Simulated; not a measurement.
# CoSi: relaxing cell and atoms

The task, for CoSi: one run (relaxing cell and atoms).

Program: an electronic-structure code. Level of theory: DFT PBEsol, scalar-relativistic, plane waves, PAW. These are calculated values, not measurements.

**Experimental background.**

Single-crystal X-ray diffraction on vapour-transport-grown CoSi gives a = 4.433 ± 0.004 Å and a cell volume of 87.1 ± 0.2 Å³ at 100 K, and a volume of 86.61 ± 0.09 Å³ at 300 K [2]. The apparent contraction on warming runs against normal thermal expansion. The 300 K volume is the doubtful one, being unusually small beside the roughly 88 Å³ usual at room temperature. Inelastic neutron scattering at 40 K on floating-zone crystals places the optical modes at Γ at 23.2 (A), 25.7 (E), 28.0 (T), 30.5 (T), 38.2 (T), 38.7 (E), 43.3 (T), 45.5 (A) and 52.5 meV (T), where A, E and T denote one-, two- and threefold degeneracy; at R the lowest and highest modes lie at 20.7 and 52.7 meV, all ±0.5 meV [1]. A Raman peak near 200 cm⁻¹ (about 25 meV), seen in a flash-lamp-annealed film on silicon that also contains Co₂Si, is ascribed to CoSi [9]; it falls between the lowest A and E modes. Magnetometry on crystals from several laboratories leads to a diamagnetic susceptibility from 5.5 to 450 K for a hypothetical crystal free of defects and magnetic impurities [7].

Photoemission at 25 K on cleaved (001) surfaces puts the double Weyl node at R about 0.1 eV below the Fermi level and the top of the highest occupied band at M about 0.12 eV below it [4]. At Γ, the nearly flat middle spin-1 branch lies 5 ± 5 meV below the Fermi level, and the top of the lower branch, from fits assuming linear dispersion, 20 ± 20 meV below [4]. The lower double Weyl branches split by up to about 0.4 eV midway between Γ and R [4]. The upper bound of about 2 meV drawn from quantum oscillations concerns a different quantity, the spin–orbit-induced splitting along Γ–R near the Fermi level [6]. The low-temperature optical conductivity has a kink near 1600 cm⁻¹ (0.2 eV), where further interband transitions set in, and at 10 K a peak at 0.56 eV, tentatively assigned to nearly parallel bands [5]; the peak is therefore not a gap. With the field along [111], Shubnikov–de Haas frequencies in flux-grown crystals are 566 and 668 T for the R-centred electron pockets (α, β) and 153 and 208 T for Γ-centred sheets; de Haas–van Alphen data with the field along [110] add a small Γ-centred hole pocket at 20 ± 1 T [3]. The α and β cyclotron masses are 0.94 and 0.95 mₑ from Nernst oscillations but 1.2 and 1.3 mₑ from thermopower oscillations [6], so the choice of signal matters more than the difference between orbits. Electron–phonon coupling raises such masses above the bare band values. The conductivity of an arc-melted polycrystal at 300 K is about 5.2 × 10⁵ Ω⁻¹ m⁻¹ [8], equivalent to a resistivity of about 1.9 µΩ m, within the range of roughly 1–2 µΩ m found in general for the single crystals of another study at room temperature [6].

Sources

[1] "Chern numbers of topological phonon band crossing determined with inelastic neutron scattering" (2022, arXiv:2207.12142)
[2] "Discovery of topological chiral crystals with helicoid arc states" (2018, arXiv:1812.04466)
[3] "Fermi surface of the chiral topological semimetal CoSi" (2024, arXiv:2405.04256)
[4] "Observation of Chiral Fermions with a Large Topological Charge and and Associated Fermi-Arc Surface States in CoSi" (2018, arXiv:1809.01312)
[5] "Optical signatures of multifold fermions in the chiral topological semimetal CoSi" (2020, arXiv:2005.01581)
[6] "Crystal growth and quantum oscillations in the topological chiral semimetal CoSi" (2019, arXiv:1904.00630)
[7] "Studying the Magnetic Properties of CoSi Single Crystals" (2014, arXiv:1411.6242)
[8] "Experimental and computational approaches to study the high temperature thermoelectric properties of novel topological semimetal CoSi" (2021, arXiv:2111.02189)
[9] "B20 Weyl Semimetal CoSi Film Fabricated by Flash-Lamp Annealing" (2023, doi:10.1021/acsami.3c05634)

The values used for the comparison:

“Near coincidence of metal-insulator transition and quantum critical fluctuations: Electronic ground state and magnetic order in Fe1-xCoxSi”, 2023, arxiv:2303.13999 reports, for a powder of CoSi at 300 K: lattice constant a 4.4423 ± 0.0005 Å.

The runs below are set against these values where they give the same quantity.

### 1 Starting point

Symmetry: P2_13, No. 198, cubic system. Conventional cell: a = 4.438 Å, b = 4.438 Å, c = 4.438 Å, α = 90.00°, β = 90.00°, γ = 90.00°. Co (site symmetry 3) has 7 Si at 2.28 to 2.47 Å in its first shell of neighbours. Si (site symmetry 3) has 7 Co at 2.28 to 2.47 Å in its first shell of neighbours.

Coordinates:

```
CELL_PARAMETERS angstrom
4.43800 0.00000 0.00000
0.00000 4.43800 0.00000
0.00000 0.00000 4.43800
ATOMIC_POSITIONS crystal
Co 0.14000 0.14000 0.14000
Co 0.36000 0.86000 0.64000
Co 0.64000 0.36000 0.86000
Co 0.86000 0.64000 0.36000
Si 0.84300 0.84300 0.84300
Si 0.65700 0.15700 0.34300
Si 0.34300 0.65700 0.15700
Si 0.15700 0.34300 0.65700
```

### 2 Relaxing cell and atoms: CoSi, no spin

input.yaml

```yaml
crystal:
  lattice:
    - [4.438, 0.0, 0.0]
    - [0.0, 4.438, 0.0]
    - [0.0, 0.0, 4.438]
  atoms:
    - { symbol: Co, position: [0.14, 0.14, 0.14] }
    - { symbol: Co, position: [0.36, 0.86, 0.64] }
    - { symbol: Co, position: [0.64, 0.36, 0.86] }
    - { symbol: Co, position: [0.86, 0.64, 0.36] }
    - { symbol: Si, position: [0.843, 0.843, 0.843] }
    - { symbol: Si, position: [0.657, 0.157, 0.343] }
    - { symbol: Si, position: [0.343, 0.657, 0.157] }
    - { symbol: Si, position: [0.157, 0.343, 0.657] }
scf:
  occupations: { method: gaussian, width: 0.02 }
output:
  forces: true
  stress: true
  eigenvalues: true
hamiltonian:
  xc: pbesol
kpoints:
  mp_grid: { grid: [10, 10, 10] }
relax:
  f_tol: 0.002
  max_steps: 60
  cell: { stress_tol: 0.03 }
```

Command:

```bash
dft run input.yaml --threads 8 --pin off --max-ram 16384MiB --backend cpu --events-out ev --progress --plain --runs-dir out
```

Log:

```text
Warning: RAYON_NUM_THREADS=8 ignored (pool sized by the plan → 8); use --threads N
Engine: dft, aarch64-unknown-linux-gnu
Pseudopotentials: kind: paw
Pseudopotential: Co, paw, valence charge 17, recommended cutoff 420 eV (normal), Co.paw
Pseudopotential: Si, paw, valence charge 4, recommended cutoff 420 eV (normal), Si.paw
Functional definition: PBEsol
  exchange = pbesol_x
  correlation = pbesol_c
Crystal: 8 atoms, lattice volume = 87.410 Å³
Basis set: ecut = 420 eV, 1743 PW (Γ), exchange–correlation on 60×60×60 points (8 copies of the dense FFT grid, shifted against one another)
Bands: 51, of which v1, the nominal top of the filled ones, is band 42 counted from 1 (41 counted from 0)
Symmetry: 12 space group operations
Space group: P213 (ITA 198), of the structure as read, at distance tolerance 4.4e-5 Å
k-points: 76 of 1000 (time reversal used)
Non-local potential: Co, projectors of the file, l = 0: 3, l = 1: 2, l = 2: 3, l = 3: 1
Non-local potential: Si, projectors of the file, l = 0: 2, l = 1: 2, l = 2: 2
PAW form: soft (Blöchl's): semilocal exchange-correlation on the pseudo side does not see the compensation charge
PAW frozen core: Co, regenerated for the run's functional, and the local potential with it (the file was generated under x = pbe(κ = 0.804, μ = 0.2195149727645171), c = pbe(β = 0.06672455060314922))
PAW frozen core: Si, regenerated for the run's functional, and the local potential with it (the file was generated under x = pbe(κ = 0.804, μ = 0.2195149727645171), c = pbe(β = 0.06672455060314922))
PAW one-centre angular grid: Co, 590 points (default); XC on 64 Gauss nodes
PAW one-centre angular grid: Si, 110 points (default); XC on 64 Gauss nodes
Initial density: superposition of atomic densities (neutral atoms: chi_scale 0, normalization atom), corrected by the library's trained network
Initial wavefunctions: pseudopotential atomic-orbital guess
Functional: x = pbesol(κ = 0.804, μ = 0.12345679012345678), c = pbesol(β = 0.046)
SCF iter   1: F=—  HF=-22863.703484 eV  |F-HF|=—  |Δ(HF+E_count)|=         —  Δρ=1.71e-2  dr2=1.17e-1  ethr=1.77e-3  ⟨swp⟩=6.6  Hψ=15092  notcnv=0
preconditioner: auto → Kerker (q_TF=auto, 2.710 Å⁻¹)  [metal: Δε(μ)=0.009 eV  Ē_g=6.667 eV  σ=0.020 eV  W_gap=0.25  n_scr=26 (ndim 8)  ℏωp=28.6 eV  f_vac=0.000  D(μ)=1.83/eV (n_scr^D=6)]
SCF iter   2: F=—  HF=-22863.681973 eV  |F-HF|=—  |Δ(HF+E_count)|=   2.15e-2  Δρ=4.66e-3  dr2=7.77e-3  ethr=1.40e-4  ⟨swp⟩=2.8  Hψ=6648  notcnv=0  defer=242
SCF iter   3: F=—  HF=-22863.680701 eV  |F-HF|=—  |Δ(HF+E_count)|=   1.27e-3  Δρ=9.54e-4  dr2=2.63e-4  ethr=9.25e-6  ⟨swp⟩=2.1  Hψ=5298  notcnv=0  defer=242
SCF iter   4: F=—  HF=-22863.680672 eV  |F-HF|=—  |Δ(HF+E_count)|=   2.96e-5  Δρ=2.13e-4  dr2=1.92e-5  ethr=3.13e-7  ⟨swp⟩=2.1  Hψ=6492  notcnv=0  defer=242
SCF iter   5: F=—  HF=-22863.680566 eV  |F-HF|=—  |Δ(HF+E_count)|=   1.05e-4  Δρ=6.96e-5  dr2=3.80e-6  ethr=2.28e-8  ⟨swp⟩=2.1  Hψ=6862  notcnv=0  defer=242
SCF iter   6: F=—  HF=-22863.680566 eV  |F-HF|=—  |Δ(HF+E_count)|=   6.41e-7  Δρ=1.20e-5  dr2=6.93e-8  ethr=1.19e-10  ⟨swp⟩=8.5  Hψ=19491  notcnv=0
SCF iter   7: F=-22863.680566 eV  HF=-22863.680566 eV  |F-HF|=3.80e-9  |Δ(HF+E_count)|=   1.81e-8  Δρ=3.21e-6  dr2=6.95e-9  ethr=8.25e-11  ⟨swp⟩=4.0  Hψ=11265  notcnv=0
SCF 1 converged in 7 iterations: F = -22863.680566 eV  dr2 = 6.95e-9
relax step   1: F+E_penalty+E_count = -22863.68056576 eV  Δ(F+E_penalty+E_count) = +0.000e0 eV  max|allowed force component| = 1.319e-1 eV/Å  Δτ_max = 0.0000 Å  P = -7.203 GPa  Ω = 87.410 Å³  (7 SCF iters, dr2 threshold 1.00e-7 eV, accepted)
[... from here on, the SCF cycles and remarks between the steps are left out ...]
relax step   2: F+E_penalty+E_count = -22863.74532863 eV  Δ(F+E_penalty+E_count) = -6.476e-2 eV  max|allowed force component| = 1.285e-1 eV/Å  Δτ_max = 0.0101 Å  P = -3.175 GPa  Ω = 85.741 Å³  energy of the carried Pulay correction = +1.157e-3 eV  (6 SCF iters, dr2 threshold 8.00e-7 eV, accepted)
relax step   3: F+E_penalty+E_count = -22863.77334154 eV  Δ(F+E_penalty+E_count) = -2.801e-2 eV  max|allowed force component| = 5.257e-2 eV/Å  Δτ_max = 0.0233 Å  P = +0.824 GPa  Ω = 84.149 Å³  energy of the carried Pulay correction = +2.282e-3 eV  (6 SCF iters, dr2 threshold 8.00e-7 eV, accepted)
relax step   4: F+E_penalty+E_count = -22863.77535721 eV  Δ(F+E_penalty+E_count) = -2.016e-3 eV  max|allowed force component| = 1.826e-2 eV/Å  Δτ_max = 0.0066 Å  P = +0.342 GPa  Ω = 84.269 Å³  energy of the carried Pulay correction = +2.196e-3 eV  (6 SCF iters, dr2 threshold 8.00e-7 eV, accepted)
relax step   5: F+E_penalty+E_count = -22863.77563959 eV  Δ(F+E_penalty+E_count) = -2.824e-4 eV  max|allowed force component| = 2.667e-3 eV/Å  Δτ_max = 0.0035 Å  P = +0.006 GPa  Ω = 84.359 Å³  energy of the carried Pulay correction = +2.132e-3 eV  (6 SCF iters, dr2 threshold 2.92e-7 eV, accepted)
relax step   6: F+E_penalty+E_count = -22863.77563938 eV  Δ(F+E_penalty+E_count) = +2.029e-7 eV  max|allowed force component| = 3.196e-4 eV/Å  Δτ_max = 0.0004 Å  P = -0.004 GPa  Ω = 84.364 Å³  energy of the carried Pulay correction = +2.129e-3 eV  (6 SCF iters, dr2 threshold 4.45e-10 eV, accepted)
relax step   7: F+E_penalty+E_count = -22863.77396054 eV  Δ(F+E_penalty+E_count) = +1.679e-3 eV  max|allowed force component| = 3.336e-4 eV/Å  Δτ_max = 0.0000 Å  P = -0.041 GPa  Ω = 84.364 Å³  stress off target by 4.06e-2 GPa  SCF on the basis re-selected at this cell (its energy is not comparable with the rows above)  (7 SCF iters)
relax step   8: F+E_penalty+E_count = -22863.77397249 eV  Δ(F+E_penalty+E_count) = -1.195e-5 eV  max|allowed force component| = 4.265e-6 eV/Å  Δτ_max = 0.0001 Å  P = -0.000 GPa  Ω = 84.349 Å³  energy of the carried Pulay correction = +1.007e-5 eV  (6 SCF iters, dr2 threshold 4.12e-9 eV, accepted)
relax step   9: F+E_penalty+E_count = -22863.77396162 eV  Δ(F+E_penalty+E_count) = +1.086e-5 eV  max|allowed force component| = 4.077e-6 eV/Å  Δτ_max = 0.0000 Å  P = -0.000 GPa  Ω = 84.349 Å³  stress off target by 3.65e-4 GPa  SCF on the basis re-selected at this cell (its energy is not comparable with the rows above)  (8 SCF iters)
basis re-selected at this cell: Δ(F+E_penalty+E_count) = +1.086e-5 eV, ΔP = -0.000 GPa vs the last step (what re-selecting the basis moved, of the pressure what is left beyond the Pulay correction that the steps carried, after the strain that the cell walked since its last selection, with what the two solves' SCF thresholds leave and, on support functions, any second-order correction that the steps lacked; it is no measure of the basis error at this ecutwfc). This SCF's stress stands 3.65e-4 GPa from its target on what of the cell is left free (relax.cell.stress_tol is 3.00e-2 GPa) and its largest allowed force component is 4.08e-6 eV/Å (relax.f_tol is 2.00e-3 eV/Å): within both
SCF converged after 8 iterations
Free energy (F): -22863.773962 eV
Harris-Foulkes:  -22863.773962 eV  (|F-HF|=3.64e-12)
Internal energy: -22863.773685 eV  (E = F + TS)
E sigma→0 (E₀):  -22863.773824 eV
Entropy (-TS):   -0.000276 eV (-0.035 meV/atom)
Fermi energy:    17.169600 eV
--- Per-component energies (eV) ---
  E_band       = -905.656760
  E_kinetic    = 2018.765722
  E_local      = -14055.431704  (includes V_loc(G=0)·N_el)
  E_nonlocal   = 1929.580486
  E_hartree    = 6101.823254
  E_xc         = -866.153002
  E_vxc        = -1027.285821  (∫ρ·V_xc dr)
  E_paw        = -7934.598825  (= ΣΔE_a)
  E_vpaw       = -1974.932150  (= ΣTr[D̂ρ^β])
  E_aug_tail   = 0.000194  (compensation charges beyond the density's cutoff)
  E_ewald      = -10058.639730
  E_core_change = 0.879920  (= ΣΔE_core)
  E_smearing   = -0.000276  (= −TS)
  E_closure    = 0.000000  (closes the sum)
  Σ components = -22863.773962   (vs F -22863.773962, Δ=0.00e0)
--- Forces (eV/Å), atoms counted from 1 ---
  atom   1  Co     0.00000406     0.00000406     0.00000406
  atom   2  Co    -0.00000406    -0.00000406     0.00000406
  atom   3  Co     0.00000406    -0.00000406    -0.00000406
  atom   4  Co    -0.00000406     0.00000406    -0.00000406
  atom   5  Si     0.00000408     0.00000408     0.00000408
  atom   6  Si    -0.00000408    -0.00000408     0.00000408
  atom   7  Si     0.00000408    -0.00000408    -0.00000408
  atom   8  Si    -0.00000408     0.00000408    -0.00000408
  max |Σ_I F_I| component: 9.48e-17 eV/Å
--- Stress (GPa, compression-positive) ---
       -0.000365       0.000000      -0.000000
        0.000000      -0.000365       0.000000
       -0.000000       0.000000      -0.000365
  P = ⅓ Tr σ = -0.0004 GPa (-0.004 kbar)
--- Band table (eV; the first three rows and the last of 76) ---
  k-point 0: bands = ["-77.3853", "-77.3717", "-77.3717", "-77.3717", "-40.9115", "-40.9115", "-40.9115", "-40.8641", "-40.8409", "-40.8409", "-40.8409", "-40.7991", "-40.7991", "-40.7814", "-40.7814", "-40.7814", "3.2236", "8.8460", "8.8460", "8.8460", "11.5130", "11.5130", "11.5130", "13.2660", "13.2660", "13.2660", "13.9343", "13.9741", "13.9741", "14.3081", "14.3081", "14.3081", "14.7764", "14.7764", "14.7764", "16.2311", "16.2311", "16.2311", "16.3722", "16.3722", "17.1836", "17.1836", "17.1836", "19.8415", "19.8415", "19.8415", "20.1958", "20.1958", "20.8801", "20.8801", "20.8801"]
[... 3 lines left out ...]
--- Relaxed structure (7 steps of the walk, 7 accepted, 2 SCFs on fresh bases) ---
  F+E_penalty+E_count = -22863.77396162 eV   max|allowed force component| = 4.077e-6 eV/Å   (the final SCF, on the basis selected at the relaxed cell)
  cell:  # Å, volume = 84.3493 Å³
    - [4.385581184221908, 2.0222264416065973e-33, 1.1555579666323413e-33]
    - [1.9901276092001438e-33, 4.385581184221908, -7.222237291452134e-35]
    - [1.1876567990387953e-33, -7.222237291452134e-35, 4.385581184221908]
  atoms:
    - { symbol: Co, position: [0.1456624912122199, 0.1456624912122199, 0.1456624912122199] }
    - { symbol: Co, position: [0.3543375087877802, 0.85433750878778, 0.6456624912122199] }
    - { symbol: Co, position: [0.6456624912122199, 0.3543375087877802, 0.85433750878778] }
    - { symbol: Co, position: [0.85433750878778, 0.6456624912122199, 0.3543375087877802] }
    - { symbol: Si, position: [0.843294869891257, 0.843294869891257, 0.843294869891257] }
    - { symbol: Si, position: [0.656705130108743, 0.15670513010874293, 0.34329486989125707] }
    - { symbol: Si, position: [0.34329486989125707, 0.656705130108743, 0.15670513010874293] }
    - { symbol: Si, position: [0.15670513010874293, 0.34329486989125707, 0.656705130108743] }
```

Wall time 76 s (8 threads of Arm Neoverse N1, shared host); peak memory 0.68 GiB.

Relaxation path:

| step | E - E(step 1) (eV/cell) | largest force component (eV/Å) | pressure (GPa) | volume (Å³) |
| --- | --- | --- | --- | --- |
| 1 | 0.0000 | 0.1319 | -7.20 | 87.41 |
| 2 | -0.0648 | 0.1285 | -3.17 | 85.74 |
| 3 | -0.0928 | 0.0526 | 0.82 | 84.15 |
| 4 | -0.0948 | 0.0183 | 0.34 | 84.27 |
| 5 | -0.0951 | 0.0027 | 0.01 | 84.36 |
| 6 | -0.0951 | 0.0003 | 0.00 | 84.36 |
| 7 | -0.0934 | 0.0003 | -0.04 | 84.36 |
| 8 | -0.0934 | 0.0000 | 0.00 | 84.35 |
| 9 | -0.0934 | 0.0000 | 0.00 | 84.35 |

Step 1 is the start. Steps 7, 9 each repeat the geometry before them on a plane-wave basis chosen anew, so the energy can jump there without any move.

|  | before | after | change |
| --- | --- | --- | --- |
| a (Å) | 4.438 | 4.386 | -1.2 % |
| b (Å) | 4.438 | 4.386 | -1.2 % |
| c (Å) | 4.438 | 4.386 | -1.2 % |
| volume (Å³/atom) | 10.93 | 10.54 | -3.5 % |
| shortest distance (Å) | 2.283 | 2.297 | +0.6 % |
| space group (0.01 Å) | P2_13 | P2_13 | same |

The run keeps the 12 symmetry operations of the start, so it could not have lowered the symmetry.

### 3 The runs side by side

```
step  volume (Å³/atom)  pressure (GPa)  energy (eV)  gap on the mesh (eV)  time
   2             10.54             0.0   -22863.774                  0.00  76 s
```

```
            quantity                                                                      value
relaxed cell, step 2  a = 4.386 Å, b = 4.386 Å, c = 4.386 Å, α = 90.00°, β = 90.00°, γ = 90.00°
```

A measured lattice constant a of CoSi is 4.4423 Å (300 K; powder; “Near coincidence of metal-insulator transition and quantum critical fluctuations: Electronic ground state and magnetic order in Fe1-xCoxSi”, 2023, arxiv:2303.13999); the calculated 4.386 Å misses it by -1.3 %. 4 values of this kind are on record (4.433 to 4.445 Å); this one was drawn at random among those near their median, those with a stated uncertainty first. That is the cell relaxed with PBEsol, without thermal expansion or zero-point motion. Spin polarisation is off in the runs that give these values; a magnetic solution could lie lower.
